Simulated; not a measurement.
# Os: stress in a strained cell

Aim: deform Os (equal xx and yy strain of +3 %) and compute stress, forces and field gradients with LAPW, PAW and all-electron datasets made for the crystal.

Program: an electronic-structure code. Level of theory: DFT PBE, scalar-relativistic. These are calculated values, not measurements.

### 1 The starting structure

It takes space group P6_3/mmc (No. 194, hexagonal). The conventional cell has a = 2.734 Å, b = 2.734 Å, c = 4.320 Å, α = 90.00°, β = 90.00°, γ = 120.00°. Os (site symmetry -6m2) has 12 Os at 2.68 to 2.73 Å as nearest neighbours.

Structure file:

```xyz
2
Lattice="2.7341 0.0000 0.0000 -1.3670 2.3678 0.0000 0.0000 0.0000 4.3197" Properties=species:S:1:pos:R:3 pbc="T T T"
Os    0.0000    1.5785    1.0799
Os    1.3670    0.7893    3.2398
```

Atoms are numbered in the order of the input: Os1, Os2.

### 2 After the deformation

Space group P6_3/mmc before, P6_3/mmc after.

### 3 All-electron LAPW

File input.yaml:

```yaml
crystal:
  lattice:
    - [2.8161229748, 0.0, 0.0]
    - [-1.4080614874, 2.4388340364, 0.0]
    - [0.0, 0.0, 4.3197]
  atoms:
    - { symbol: Os, position: [0.3333333333, 0.6666666667, 0.25] }
    - { symbol: Os, position: [0.6666666667, 0.3333333333, 0.75] }
kpoints:
  mp_grid: { grid: [15, 15, 9] }
  band_path:
    path:
      - [0.0, 0.0, 0.0]
      - [0.5, 0.0, 0.0]
      - [0.3333333333, 0.3333333333, 0.0]
      - [0.0, 0.0, 0.0]
      - [0.0, 0.0, 0.5]
      - [0.5, 0.0, 0.5]
      - [0.3333333333, 0.3333333333, 0.5]
      - [0.0, 0.0, 0.5]
      - [0.5, 0.0, 0.5]
    npoints: 5
scf:
  occupations: { method: fermi_dirac, width: 0.05 }
hamiltonian:
  xc: pbe
  pseudopotentials: { kind: all_electron, lapw: { basis_error: 0.0005 } }
output:
  forces: true
  stress: true
  eigenvalues: true
```

The run is started by

```sh
$ dft run input.yaml --threads 1 --pin off --max-ram 3072MiB --backend cpu --events-out ev --progress --plain --runs-dir out
```

Log, cut to the lines that bear on the results:

```text
LAPW: plane waves up to 9.016 Å⁻¹, error target 5.0e-4 eV per atom; small_component_spin mean_spin; Os in spheres of 1.352 Å, 46 of its electrons in bands, Dirac shells []
[...]
Pseudopotentials: kind: all_electron
Pseudopotential: Os, LAPW, valence charge 46, Koelling and Harmon's equation, gaussian nucleus
Functional definition: PBE
[...]
Crystal: 2 atoms, lattice volume = 29.668 Å³
Basis set: ecut = 309.6967041817465 eV, 367 PW (Γ), exchange–correlation at level 2
Bands: 56, of which v1, the nominal top of the filled ones, is band 46 counted from 1 (45 counted from 0)
Symmetry: 24 space group operations
Space group: P63/mmc (ITA 194), of the structure as read, at distance tolerance 3.1e-5 Å
k-points: 135 of 2025
[...]
SCF iter   1: F=—  HF=-938852.082800 eV  |F-HF|=—  |Δ(HF+E_count)|=         —  Δρ=2.93e-2  dr2=1.18e-1  ethr=1.28e-4  ⟨swp⟩=3.0  Hψ=46446  notcnv=0
[...]
SCF iter   9: F=-938851.761507 eV  HF=-938851.761507 eV  |F-HF|=5.24e-9  |Δ(HF+E_count)|=   1.96e-8  Δρ=6.07e-6  dr2=9.34e-9  ethr=1.46e-10  ⟨swp⟩=2.0  Hψ=21943  notcnv=0
[...]
NSCF: frozen V_eff on 41 k-points
SCF converged after 9 iterations
Free energy (F): -938851.761507 eV
[...]
E sigma→0 (E₀):  -938851.755975 eV
Entropy (-TS):   -0.011064 eV (-5.532 meV/atom)
Fermi energy:    30.565682 eV
[...]
--- Forces (eV/Å), atoms counted from 1 ---
  atom   1  Os    -0.00000000     0.00000000     0.00000000
  atom   2  Os    -0.00000000    -0.00000000     0.00000000
[...]
--- Stress (GPa, compression-positive) ---
      -17.623732      -0.000000       0.000000
       -0.000000     -17.623732       0.000000
        0.000000       0.000000      -3.905084
  P = ⅓ Tr σ = -13.0508 GPa (-130.508 kbar)
--- Band table (eV; the first three rows and the last of 135) ---
[...]
```

It took 40 s on 1 thread of Intel Xeon 6975P-C (Granite Rapids), shared host; peak memory 0.76 GiB.

Result: pressure -13.05 GPa; no gap.

### 4 Frozen-core PAW

File input.yaml:

```yaml
crystal:
  lattice:
    - [2.8161229748, 0.0, 0.0]
    - [-1.4080614874, 2.4388340364, 0.0]
    - [0.0, 0.0, 4.3197]
  atoms:
    - { symbol: Os, position: [0.3333333333, 0.6666666667, 0.25] }
    - { symbol: Os, position: [0.6666666667, 0.3333333333, 0.75] }
kpoints:
  mp_grid: { grid: [15, 15, 9] }
scf:
  occupations: { method: fermi_dirac, width: 0.05 }
hamiltonian:
  xc: pbe
  pseudopotentials: { kind: paw }
output:
  forces: true
  stress: true
  eigenvalues: true
  efg: { contact_densities: true }
```

The run is started by

```sh
$ dft run input.yaml --threads 1 --pin off --max-ram 3072MiB --backend cpu --events-out ev --progress --plain --runs-dir out
```

Log, cut to the lines that bear on the results:

```text
Os: output.efg is read without spin–orbit coupling, which moves field gradients at and beside such atoms by some per cent and up to a factor of two; PAW files take it under magnetization.noncollinear and magnetization.spin_orbit
[...]
Pseudopotentials: kind: paw
Pseudopotential: Os, paw, valence charge 16, recommended cutoff 420 eV (normal)
[... 1 set-up line as earlier in the session ...]
[...]
Crystal: 2 atoms, lattice volume = 29.668 Å³
Basis set: ecut = 420 eV, 579 PW (Γ), exchange–correlation on 40×40×60 points (8 copies of the dense FFT grid, shifted against one another)
Bands: 20, of which v1, the nominal top of the filled ones, is band 16 counted from 1 (15 counted from 0)
[... 2 set-up lines as earlier in the session ...]
k-points: 135 of 2025
[...]
  atom   2  Os    -0.00000000    -0.00000000     0.00000000
[...]
--- Stress (GPa, compression-positive) ---
      -17.652495       0.000000       0.000000
       -0.000000     -17.652495       0.000000
        0.000000       0.000000      -3.919649
  P = ⅓ Tr σ = -13.0749 GPa (-130.749 kbar)
--- PAW observables at the nuclei: V_zz in 10²¹ V/m², potentials from the cell's mean, atoms counted from 1 ---
  atom   1  Os V_zz =    -9.930410   η = 0.0000   by run symmetry: allowed
            electrostatic potential = -15467.789393 V   contact ρ = 10311534.335681 e/Å³
  atom   2  Os V_zz =    -9.930410   η = 0.0000   by run symmetry: allowed
            electrostatic potential = -15467.789393 V   contact ρ = 10311534.335681 e/Å³
--- Band table (eV; the first three rows and the last of 135) ---
  k-point 0: bands = ["-62.2944", "-62.1939", "-22.2097", "-21.4489", "-21.4489", "-21.2767", "-21.2767", "-21.1888", "13.7991", "17.0077", "21.3955", "21.3955", "21.9833", "22.2392", "22.2392", "22.5508", "22.5508", "24.5711", "25.7862", "25.7862"]
[...]
```

It took 2.5 s on 1 thread of Intel Xeon 6975P-C (Granite Rapids), shared host; peak memory 0.42 GiB.

In short: pressure -13.07 GPa; no gap; Vzz Os1 -9.93 (η = 0.00) (10²¹ V/m²).

### 5 Datasets made for this crystal

Edit input.yaml of step 4 so:

```diff
@@ -14,3 +14,3 @@
   xc: pbe
-  pseudopotentials: { kind: paw }
+  pseudopotentials: { kind: all_electron, datasets: crystal }
 output:
```

The run is started by

```sh
$ dft run input.yaml --threads 1 --pin off --max-ram 3072MiB --backend cpu --events-out ev --progress --plain --runs-dir out
```

Log, cut to the lines that bear on the results:

```text
[...]
band count auto-derived: 13 (N_el = 16.0; filled up to band 8; 12 by the electrons, moments and atoms)
Os: output.efg is read without spin–orbit coupling, which moves field gradients at and beside such atoms by some per cent and up to a factor of two; PAW files take it under magnetization.noncollinear and magnetization.spin_orbit
[...]
[... 1 set-up line as earlier in the session ...]
Pseudopotential: Os, paw, valence charge 30, recommended cutoff 320 eV (normal), Koelling and Harmon's equation, gaussian nucleus
[... 1 set-up line as earlier in the session ...]
[...]
Crystal: 2 atoms, lattice volume = 29.668 Å³
Basis set: ecut = 320 eV, 391 PW (Γ), exchange–correlation on 36×36×54 points (8 copies of the dense FFT grid, shifted against one another)
Bands: 13, of which v1, the nominal top of the filled ones, is band 8 counted from 1 (7 counted from 0)
[... 1 set-up line as earlier in the session ...]
[...]
  atom   1  Os    -0.00000000     0.00000000     0.00000000
  atom   2  Os    -0.00000000    -0.00000000     0.00000000
[...]
--- Stress (GPa, compression-positive) ---
      -17.623109       0.000000       0.000000
        0.000000     -17.623109       0.000000
        0.000000       0.000000      -3.906466
  P = ⅓ Tr σ = -13.0509 GPa (-130.509 kbar)
  It holds what live shells' own plane waves past their cutoff add
--- PAW observables at the nuclei: V_zz in 10²¹ V/m², potentials from the cell's mean, atoms counted from 1 ---
  atom   1  Os V_zz =    -9.988184   η = 0.0000   by run symmetry: allowed
            electrostatic potential = -15467.794076 V   contact ρ = 10306046.305391 e/Å³
  atom   2  Os V_zz =    -9.988184   η = 0.0000   by run symmetry: allowed
            electrostatic potential = -15467.794076 V   contact ρ = 10306046.305391 e/Å³
--- Band table (eV; the first three rows and the last of 135) ---
  k-point 0: bands = ["20.1373", "23.3413", "27.7281", "27.7281", "28.3168", "28.5716", "28.5716", "28.8836", "28.8836", "30.9041", "32.1177"]
[...]
```

Run time: 10 s. Hardware: 1 thread of Intel Xeon 6975P-C (Granite Rapids), shared host; peak memory 0.65 GiB.

In short: pressure -13.05 GPa; no gap; Vzz Os1 -9.99 (η = 0.00) (10²¹ V/m²).

### 6 Side by side

Stress (GPa, compression positive):

```csv
method,xx,yy,zz,yz,xz,xy
LAPW,-17.62,-17.62,-3.91,0.00,0.00,0.00
PAW,-17.65,-17.65,-3.92,0.00,0.00,0.00
crystal datasets,-17.62,-17.62,-3.91,0.00,0.00,0.00
```

| method | pressure (GPa) | Vzz Os1 (10²¹ V/m²) | SCF cycles, all passes |
| --- | --- | --- | --- |
| LAPW | -13.05 | – | 9 |
| PAW | -13.07 | -9.93 | 6 |
| crystal datasets | -13.05 | -9.99 | 8 |

### 7 What came out

```
                                 quantity                                                 value
                                 pressure  LAPW -13.05, PAW -13.07, crystal datasets -13.05 GPa
largest shear or deviatoric stress (LAPW)                                              9.15 GPa
```

**Reading.** The largest part of the stress beyond the pressure is 9.15 GPa in size, in the zz component; the atoms are carried along and not relaxed. No run of the undeformed cell stands beside it, so the pressure holds what the given cell had before the change. PAW: stress within 0.03 GPa of LAPW. Crystal datasets: stress within 0.01 GPa of LAPW. Spin-orbit coupling is left out, though the cell holds Os; in elements this heavy it can shift bands and gaps by tenths of an eV.
